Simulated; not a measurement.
# ZrS₂ with one F guest: a line through a two-coordinate scan

How does the energy of ZrS₂ with one F guest (13 atoms in the cell) vary with place of F13 along a2, at place of F13 along a1 = 0.333?

Program: an electronic-structure code. Level of theory: DFT PBE+D3(BJ), scalar-relativistic, plane waves, PAW. These are calculated values, not measurements.

5 further runs of the same task are left out: 1 that didn't finish, 4 set aside as unsound or not needed.

### 1 Starting point

Symmetry: P-3m1, No. 164, trigonal system. Conventional cell: a = 3.636 Å, b = 3.636 Å, c = 5.722 Å, α = 90.00°, β = 90.00°, γ = 120.00°. Zr (site symmetry -3m) has 6 S at 2.56 Å as nearest neighbours. S (site symmetry 3m) has 3 Zr at 2.56 Å as nearest neighbours.

Structure file:

```xyz
3
Lattice="3.6358 0.0000 0.0000 -1.8179 3.1487 0.0000 0.0000 0.0000 5.7219" Properties=species:S:1:pos:R:3 pbc="T T T"
Zr    0.0000    0.0000    0.0000
S     0.0000    2.0991    1.4604
S     1.8179    1.0496    4.2615
```

It is the result of an earlier relaxation at this level (volume 21.83 Å³/atom; gap on the mesh: 0.70 eV).

### 2 Plan of the line

Atoms count from 1 in the order of the input.

A guest moved over a lattice plane through the rigid host; the plane is (1 0 1) of the conventional cell, half-way across the widest gap between atomic layers, origin above Zr3.

The axes are (1) place of F13 along a1: 6 values from 0.000 to 0.833, periodic; (2) place of F13 along a2: 6 values from 0.000 to 0.833, periodic.

Nothing else is relaxed (host rigid, guest held in the plane). Points are written as (first, second).

The two vectors of the plane (Å): (-1.818, -3.149, 5.722); (1.818, -3.149, 0.000).

### 3 Grid point (2/6, 0/6) of the map's two axes

Input file input.yaml:

```yaml
crystal:
  lattice:
    - [1.8178853625, 3.1486698101, -5.7218810566]
    - [1.8178853625, 3.1486698101, 5.7218810566]
    - [3.6357707249, -6.2973396202, 0.0]
  atoms:
    - { symbol: Zr, position: [1.0, 0.0, 0.0] }
    - { symbol: Zr, position: [1.0, 0.0, 0.5] }
    - { symbol: Zr, position: [0.5, 0.5, 0.0] }
    - { symbol: Zr, position: [0.5, 0.5, 0.5] }
    - { symbol: S, position: [0.0390506309, 0.2942827024, 0.3333333333] }
    - { symbol: S, position: [0.0390506309, 0.2942827024, 0.8333333333] }
    - { symbol: S, position: [0.5390506309, 0.7942827024, 0.3333333333] }
    - { symbol: S, position: [0.5390506309, 0.7942827024, 0.8333333333] }
    - { symbol: S, position: [0.9609493691, 0.7057172976, 0.6666666667] }
    - { symbol: S, position: [0.9609493691, 0.7057172976, 0.1666666667] }
    - { symbol: S, position: [0.4609493691, 0.2057172976, 0.6666666667] }
    - { symbol: S, position: [0.4609493691, 0.2057172976, 0.1666666667] }
    - { symbol: F, position: [0.2217114096, 0.602860832, 0.0394763937] }
basis:
  ecutwfc: 420
kpoints:
  mp_grid: { grid: [4, 4, 4] }
hamiltonian:
  xc: pbe
  pseudopotentials: { kind: paw, paw: { folder: soft_1 } }
  dispersion: d3bj
scf:
  occupations: { method: gaussian, width: 0.05 }
output:
  forces: true
  stress: true
  eigenvalues: true
  write_density: true
  write_potential: true
  elf: true
  volumetric_format: npy
```

Command:

```bash
dft run input.yaml --threads 4 --pin off --max-ram 8192MiB --backend cpu --events-out ev --progress --plain --runs-dir out
```

What it wrote:

```text
Warning: RAYON_NUM_THREADS=4 ignored (pool sized by the plan → 4); use --threads N
Engine: dft, aarch64-unknown-linux-gnu
Pseudopotentials: kind: paw
Pseudopotential: Zr, paw, valence charge 12, recommended cutoff 420 eV (normal), <dir>
Pseudopotential: S, paw, valence charge 6, recommended cutoff 420 eV (normal), <dir>
Pseudopotential: F, paw, valence charge 7, recommended cutoff 420 eV (normal), <dir>
Functional definition: PBE
  parameter kappa = 0.804
  parameter beta = 0.06672455060314922
  exchange = pbe_x(kappa = kappa, mu = beta*pi^2/3)
  correlation = pbe_c(beta = beta)
Crystal: 13 atoms, lattice volume = 262.013 Å³
Basis set: ecut = 420 eV, 5103 PW (Γ), exchange–correlation on 96×96×100 points (8 copies of the dense FFT grid, shifted against one another)
Bands: 65, of which v1, the nominal top of the filled ones, is band 52 counted from 1 (51 counted from 0)
Symmetry: 1 space group operations
Space group: P1 (ITA 1), of the structure as read, at distance tolerance 6.4e-5 Å
k-points: 36 of 64 (time reversal used)
Non-local potential: Zr, projectors of the file, l = 0: 3, l = 1: 2, l = 2: 2, l = 3: 1
Non-local potential: S, projectors of the file, l = 0: 2, l = 1: 2, l = 2: 1
Non-local potential: F, projectors of the file, l = 0: 2, l = 1: 2, l = 2: 1
PAW form: soft (Blöchl's): semilocal exchange-correlation on the pseudo side does not see the compensation charge
PAW one-centre angular grid: Zr, 590 points (default); XC on 64 Gauss nodes
PAW one-centre angular grid: S, 110 points (default); XC on 64 Gauss nodes
PAW one-centre angular grid: F, 110 points (default); XC on 64 Gauss nodes
Initial density: superposition of atomic densities (chi_scale 0.1, normalization cell, long waves kept (reshape's long-wave potential 0.12 eV rms))
Initial wavefunctions: pseudopotential atomic-orbital guess
Functional: x = pbe(κ = 0.804, μ = 0.2195149727645171), c = pbe(β = 0.06672455060314922)
SCF iter   1: F=—  HF=-24833.087786 eV  |F-HF|=—  |Δ(HF+E_count)|=         —  Δρ=2.90e-1  dr2=4.50e2  ethr=3.10e-3  ⟨swp⟩=7.6  Hψ=11533  notcnv=0  defer=1
preconditioner: auto → Kerker (q_TF=auto, 2.335 Å⁻¹)  [metal: Δε(μ)=0.007 eV  Ē_g=7.287 eV  σ=0.050 eV  W_gap=0.08  n_scr=58 (ndim 8)  ℏωp=19.3 eV  f_vac=0.000  D(μ)=12.67/eV (n_scr^D=110)]
SCF iter   2: F=—  HF=-24792.414143 eV  |F-HF|=—  |Δ(HF+E_count)|=    4.07e1  Δρ=1.49e-1  dr2=5.04e1  ethr=3.10e-3  ⟨swp⟩=8.3  Hψ=13424  notcnv=0  defer=189
SCF iter   3: F=—  HF=-24783.036663 eV  |F-HF|=—  |Δ(HF+E_count)|=    9.38e0  Δρ=5.41e-2  dr2=1.59e1  ethr=3.10e-3  ⟨swp⟩=4.5  Hψ=5683  notcnv=0  defer=231
SCF iter   4: F=—  HF=-24780.439367 eV  |F-HF|=—  |Δ(HF+E_count)|=    2.60e0  Δρ=3.29e-2  dr2=5.31e0  ethr=3.10e-3  ⟨swp⟩=5.8  Hψ=6103  notcnv=0  defer=249
SCF iter   5: F=—  HF=-24779.670214 eV  |F-HF|=—  |Δ(HF+E_count)|=   7.69e-1  Δρ=9.77e-3  dr2=3.88e-1  ethr=3.10e-3  ⟨swp⟩=4.2  Hψ=4554  notcnv=0  defer=242
SCF iter   6: F=—  HF=-24779.630376 eV  |F-HF|=—  |Δ(HF+E_count)|=   3.98e-2  Δρ=8.04e-3  dr2=2.36e-1  ethr=3.77e-4  ⟨swp⟩=4.4  Hψ=4534  notcnv=0  defer=250
SCF iter   7: F=—  HF=-24779.595811 eV  |F-HF|=—  |Δ(HF+E_count)|=   3.46e-2  Δρ=2.13e-3  dr2=2.06e-2  ethr=2.29e-4  ⟨swp⟩=3.8  Hψ=3538  notcnv=0  defer=242
SCF iter   8: F=—  HF=-24779.592975 eV  |F-HF|=—  |Δ(HF+E_count)|=   2.84e-3  Δρ=4.94e-4  dr2=1.26e-3  ethr=2.00e-5  ⟨swp⟩=2.4  Hψ=3684  notcnv=0  defer=233
SCF iter   9: F=—  HF=-24779.592830 eV  |F-HF|=—  |Δ(HF+E_count)|=   1.45e-4  Δρ=1.23e-4  dr2=1.15e-4  ethr=1.22e-6  ⟨swp⟩=2.2  Hψ=3326  notcnv=0  defer=234
SCF iter  10: F=—  HF=-24779.592819 eV  |F-HF|=—  |Δ(HF+E_count)|=   1.07e-5  Δρ=3.78e-5  dr2=9.39e-6  ethr=1.11e-7  ⟨swp⟩=2.2  Hψ=3098  notcnv=0  defer=233
SCF iter  11: F=—  HF=-24779.592663 eV  |F-HF|=—  |Δ(HF+E_count)|=   1.57e-4  Δρ=1.02e-5  dr2=5.67e-7  ethr=9.12e-9  ⟨swp⟩=2.5  Hψ=3400  notcnv=0  defer=233
SCF iter  12: F=-24779.592663 eV  HF=-24779.592663 eV  |F-HF|=2.70e-8  |Δ(HF+E_count)|=   5.72e-7  Δρ=4.85e-6  dr2=8.17e-8  ethr=9.71e-11  ⟨swp⟩=22.8  Hψ=24114  notcnv=0
SCF 1 converged in 12 iterations: F = -24779.592663 eV  dr2 = 8.17e-8
SCF converged after 12 iterations
Free energy (F): -24779.592663 eV
Harris-Foulkes:  -24779.592663 eV  (|F-HF|=2.70e-8)
Internal energy: -24779.583993 eV  (E = F + TS)
E sigma→0 (E₀):  -24779.588328 eV
Entropy (-TS):   -0.008670 eV (-0.667 meV/atom)
Fermi energy:    8.425366 eV
--- Per-component energies (eV) ---
  E_band       = -600.752688
  E_kinetic    = 2315.434510
  E_local      = -5370.199567  (includes V_loc(G=0)·N_el)
  E_nonlocal   = 655.628140
  E_hartree    = 1911.121960
  E_xc         = -1412.889084
  E_vxc        = -1499.081619  (∫ρ·V_xc dr)
  E_paw        = -16926.649305  (= ΣΔE_a)
  E_vpaw       = -524.778088  (= ΣTr[D̂ρ^β])
  E_aug_tail   = 0.000592  (compensation charges beyond the density's cutoff)
  E_ewald      = -5947.500851
  E_disp       = -4.530388  (pairwise vdW)
  E_smearing   = -0.008670  (= −TS)
  E_closure    = 0.000000  (closes the sum)
  Σ components = -24779.592663   (vs F -24779.592663, Δ=0.00e0)
--- Forces (eV/Å), atoms counted from 1 ---
  atom   1  Zr    -0.15914016    -0.06242289     0.03744965
  atom   2  Zr    -0.34569803     0.12343477    -0.14738101
  atom   3  Zr     0.32382659     0.20400511     0.13162547
  atom   4  Zr     0.11782444     0.18565138     0.21667720
  atom   5  S     -0.01622410     0.11613307     0.03225735
  atom   6  S     -3.20683561    -0.95653592    -0.67875203
  atom   7  S      3.02423262    -0.56050226    -0.91732917
  atom   8  S     -0.00078840     0.21422691    -0.13527955
  atom   9  S      0.04401130     0.07885184    -0.08586887
  atom  10  S      0.11241553    -0.64831335     1.04983029
  atom  11  S      0.09617613    -0.01736485    -0.10223671
  atom  12  S      0.00512655     0.06030766    -0.02277253
  atom  13  F      0.00500835     1.26249366     0.62183894
  max |Σ_I F_I| component: 6.48e-5 eV/Å
--- Stress (GPa, compression-positive) ---
        6.810454      -0.019839      -0.161625
       -0.019839       0.934483      -0.922933
       -0.161625      -0.922933       2.222866
  P = ⅓ Tr σ = 3.3226 GPa (33.226 kbar)
--- Band table (eV; the first three rows and the last of 36) ---
  k-point 0: bands = ["-41.0048", "-40.8715", "-40.8401", "-40.8092", "-19.2756", "-19.1455", "-19.1187", "-19.0480", "-18.9329", "-18.9067", "-18.8976", "-18.8914", "-18.8649", "-18.8487", "-18.7903", "-18.7625", "-16.4997", "-4.9256", "-4.6813", "-3.8921", "-3.8169", "-3.6583", "-3.3265", "-3.2212", "-3.1853", "0.9977", "1.4053", "1.9671", "3.4478", "3.4757", "3.7035", "3.8330", "4.6710", "4.8222", "5.1584", "5.2135", "5.2700", "5.3361", "5.4080", "5.5349", "5.6224", "5.9195", "6.1682", "6.2647", "6.6712", "7.0657", "7.2365", "7.2532", "7.5817", "7.8366", "8.0550", "8.5589", "8.9250", "9.2307", "9.3159", "9.6436", "9.8284", "10.6240", "11.3384", "11.3797", "11.3983", "11.6791", "11.7115", "11.7321", "12.7685"]
  k-point 1: bands = ["-41.0046", "-40.8711", "-40.8402", "-40.8097", "-19.2704", "-19.1137", "-19.1038", "-19.0203", "-18.9323", "-18.9208", "-18.9083", "-18.8950", "-18.8690", "-18.8582", "-18.8243", "-18.7723", "-16.4994", "-4.9365", "-4.5091", "-3.8532", "-3.7971", "-3.6728", "-3.4236", "-3.2987", "-3.2745", "0.9044", "1.4498", "2.0180", "3.6797", "3.7382", "3.9026", "4.1410", "4.5324", "4.7872", "4.9137", "5.1532", "5.2520", "5.2957", "5.4295", "5.6242", "5.7251", "5.9089", "6.1081", "6.4284", "6.5435", "6.7232", "6.8553", "6.9840", "7.2526", "7.4241", "7.8770", "8.5341", "9.1999", "9.3766", "9.6637", "9.7339", "10.2188", "10.7003", "11.1182", "11.1818", "11.2384", "11.4964", "11.5835", "11.6171", "12.6256"]
  k-point 2: bands = ["-41.0044", "-40.8707", "-40.8404", "-40.8101", "-19.2653", "-19.0910", "-19.0549", "-18.9995", "-18.9435", "-18.9245", "-18.9077", "-18.9046", "-18.8904", "-18.8679", "-18.8643", "-18.7799", "-16.4991", "-4.9337", "-4.2219", "-4.0381", "-3.6820", "-3.6416", "-3.5005", "-3.4060", "-3.3982", "0.8227", "1.4926", "2.0622", "4.0815", "4.1404", "4.1504", "4.2804", "4.3823", "4.7827", "4.9376", "5.0191", "5.3298", "5.4470", "5.5036", "5.5595", "5.6031", "5.6280", "5.8997", "6.0503", "6.3583", "6.4664", "6.8185", "6.8470", "7.0570", "7.3005", "7.6352", "8.4722", "9.4048", "9.5066", "10.1263", "10.2821", "10.4565", "10.5240", "10.6968", "10.9360", "10.9565", "11.3061", "11.4869", "11.5861", "12.8844"]
  k-point 35: bands = ["-41.0044", "-40.8707", "-40.8404", "-40.8101", "-19.2683", "-19.0910", "-19.0548", "-18.9996", "-18.9434", "-18.9249", "-18.9078", "-18.9044", "-18.8904", "-18.8678", "-18.8641", "-18.7798", "-16.4937", "-4.9028", "-4.0357", "-3.9133", "-3.7168", "-3.6700", "-3.6151", "-3.5723", "-3.5155", "0.8557", "1.6105", "2.0628", "4.0414", "4.1652", "4.3132", "4.4204", "4.7272", "4.7780", "4.9224", "5.1100", "5.1998", "5.2676", "5.4235", "5.5071", "5.6734", "5.6830", "5.8097", "5.8955", "6.1776", "6.4108", "6.7714", "6.8903", "6.9872", "7.0978", "7.6798", "8.3462", "9.3305", "9.4588", "10.0901", "10.3201", "10.7513", "10.8384", "10.9061", "11.2263", "11.3513", "11.3702", "11.4427", "11.5498", "12.4593"]
```

Wall time 50 s (4 threads of Arm Neoverse N1, shared host); peak memory 0.9 GiB.

Density in a lattice plane of the grid's cell (edges 6.78 and 7.27 Å, at 0.000 of the third edge), which holds Zr.

Ten even steps from '0' (0.03 e/Å³) to '9' (4.18 e/Å³):
```
9730000000000000000269
4200000000000000000134
0000000000000000000001
0000000000000000000000
0000000000000000000000
0000000000000000000000
0000000000000000000000
4431000000000000000002
9962000000000000000037
8962000000000000000269
9730000000000000000269
4200000000000000000134
0000000000000000000000
0000000000000000000000
0000000000000000000000
0000000000000000000000
0100000000000000000000
4431000000000000000002
9962000000000000000037
8962000000000000000269
```
Columns run along the first of these edges and rows up along the second, over one cell in 22 and 20 even steps from the bottom left corner. Atoms in the plane (fractional): Zr at (1.00, 1.00), Zr at (1.00, 0.50).

ELF in the same plane.

Values, 12 rows by 12 columns:
```
0.78 0.43 0.07 0.12 0.10 0.03 0.22 0.76 0.81 0.60 0.18 0.75
0.12 0.14 0.17 0.06 0.02 0.02 0.23 0.65 0.66 0.32 0.08 0.12
0.25 0.25 0.18 0.07 0.11 0.11 0.05 0.11 0.11 0.07 0.17 0.27
0.13 0.11 0.07 0.31 0.65 0.65 0.23 0.02 0.02 0.06 0.20 0.18
0.76 0.74 0.18 0.59 0.81 0.76 0.23 0.03 0.12 0.18 0.12 0.44
0.10 0.78 0.19 0.48 0.65 0.37 0.05 0.35 0.63 0.52 0.20 0.77
0.76 0.45 0.08 0.13 0.11 0.03 0.22 0.75 0.80 0.58 0.18 0.75
0.12 0.13 0.16 0.05 0.02 0.02 0.23 0.66 0.65 0.30 0.07 0.11
0.20 0.21 0.16 0.07 0.11 0.11 0.05 0.11 0.11 0.07 0.17 0.22
0.11 0.10 0.07 0.31 0.65 0.65 0.23 0.02 0.02 0.05 0.17 0.13
0.78 0.75 0.18 0.59 0.81 0.76 0.22 0.03 0.10 0.12 0.07 0.43
0.06 0.78 0.19 0.50 0.66 0.37 0.05 0.37 0.66 0.50 0.19 0.78
```
Columns run along the first of these edges and rows up along the second, over one cell in 12 and 12 even steps from the bottom left corner. Atoms in the plane (fractional): Zr at (1.00, 1.00), Zr at (1.00, 0.50).

Both are smooth fields of the valence electrons: close to the nuclei they are not physical.

The highest ELF values outside the cores: 0.93 beside S, off the lines to its neighbours, 0.9 Å from S; 0.89 on the S–Zr line, 0.9 Å from S; 0.84 beside F, off the lines to its neighbours, 0.5 Å from F.

(Part 1 of 2 ends here.)
